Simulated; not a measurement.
**AlHCl4: a trial structure relaxed**

Where does this trial cell of AlHCl4 go when cell and atoms are let free?

Program: an electronic-structure code. Level of theory: DFT PBE, scalar-relativistic, plane waves, PAW. These are calculated values, not measurements.

3 further runs of the same task are left out: 2 that didn't finish, 1 set aside as unsound or not needed.

## Step 1: The starting structure

The structure is hexagonal, space group P-6m2 (No. 187). Conventional cell: a = 6.011 Å, b = 6.011 Å, c = 4.613 Å, α = 90.00°, β = 90.00°, γ = 120.00°. Al (site symmetry -6m2) has 3 H at 3.47 Å and 15 Cl at 3.47 to 3.79 Å as nearest neighbours. H (site symmetry -6m2) is surrounded by 9 Cl at 2.90 to 3.47 Å and 3 Al at 3.47 Å. Cl (site symmetry -6m2) is surrounded by 6 Cl at 2.88 Å and 3 H at 3.47 Å and 3 Al at 3.47 Å. Cl (site symmetry mm2) has 6 Cl at 2.88 to 3.04 Å and 2 H at 2.90 Å and 4 Al at 3.79 Å as nearest neighbours.

Coordinates:

```
Al H Cl
1.0
     6.01064    0.00000    0.00000
    -3.00532    5.20537    0.00000
     0.00000    0.00000    4.61286
Al H Cl
1 1 4
Direct
  0.66667 0.33333 0.00000
  0.00000 0.00000 0.00000
  0.33333 0.66667 0.00000
  0.16842 0.33683 0.50000
  0.66317 0.83158 0.50000
  0.16842 0.83158 0.50000
```

A structure generator made this guess: species swapped into a database cell of HoAlNi4 (P-6m2, No. 187), with Al on the Ho sites, H on the Al sites and Cl on the Ni sites. Its size is a rough estimate.

## Step 2: The guess as it stands, on a coarse mesh

input.yaml reads:

```yaml
crystal:
  lattice:
    - [6.01064337, 0.0, 0.0]
    - [-3.00532168, 5.20536985, 0.0]
    - [0.0, 0.0, 4.61286184]
  atoms:
    - { symbol: Al, position: [0.66666667, 0.33333333, 0.0] }
    - { symbol: H, position: [0.0, 0.0, 0.0] }
    - { symbol: Cl, position: [0.33333333, 0.66666667, 0.0] }
    - { symbol: Cl, position: [0.16841717, 0.33683433, 0.5] }
    - { symbol: Cl, position: [0.66316567, 0.83158283, 0.5] }
    - { symbol: Cl, position: [0.16841717, 0.83158283, 0.5] }
basis:
  ecutwfc: 420
kpoints:
  mp_grid: { grid: [3, 3, 4] }
hamiltonian:
  xc: pbe
scf:
  occupations: { method: gaussian, width: 0.1 }
  lower_state_search: "off"
output:
  forces: true
  stress: true
  eigenvalues: true
```

Run with:

```bash
$ dft run input.yaml --threads 1 --pin off --max-ram 2560MiB --backend cpu --events-out ev --progress --plain --runs-dir out
```

The log of the run, cut to the lines that bear on the results:

```text
[...]
SCF converged after 9 iterations
Free energy (F): -4866.252805 eV
[...]
E sigma→0 (E₀):  -4866.227969 eV
Entropy (-TS):   -0.049671 eV (-8.279 meV/atom)
Fermi energy:    1.685250 eV
[...]
--- Forces (eV/Å), atoms counted from 1 ---
  atom   1  Al     0.00000000     0.00000000    -0.00000000
  atom   2  H      0.00000000     0.00000000    -0.00000000
  atom   3  Cl     0.00000000    -0.00000000    -0.00000000
  atom   4  Cl    -0.00000000    -0.53140738     0.00000000
  atom   5  Cl     0.46021229     0.26570369    -0.00000000
  atom   6  Cl    -0.46021229     0.26570369    -0.00000000
[...]
--- Stress (GPa, compression-positive) ---
       -0.564060       0.000000       0.000000
        0.000000      -0.564060      -0.000000
        0.000000      -0.000000       0.517731
  P = ⅓ Tr σ = -0.2035 GPa (-2.035 kbar)
--- Band table (eV; the first three rows and the last of 9) ---
  k-point 0: bands = ["-13.5793", "-11.9288", "-11.9288", "-11.6709", "-2.8072", "-2.5208", "-1.8348", "-1.8348", "-0.9802", "0.0168", "0.0168", "0.0438", "0.0438", "1.3104", "1.5119", "1.5411", "1.8258", "1.8258", "5.4432", "5.4432", "6.0175", "8.7851"]
[...]
```

Wall time 4.4 s (1 thread of Intel Xeon at 2.70GHz, shared host); peak memory 0.35 GiB.

The probe gives pressure -0.2 GPa, largest force 0.53 eV/Å, gap on this mesh none (metal). A guess like this is first relaxed loosely on the coarse mesh.

(Part 1 of 4 ends here.)
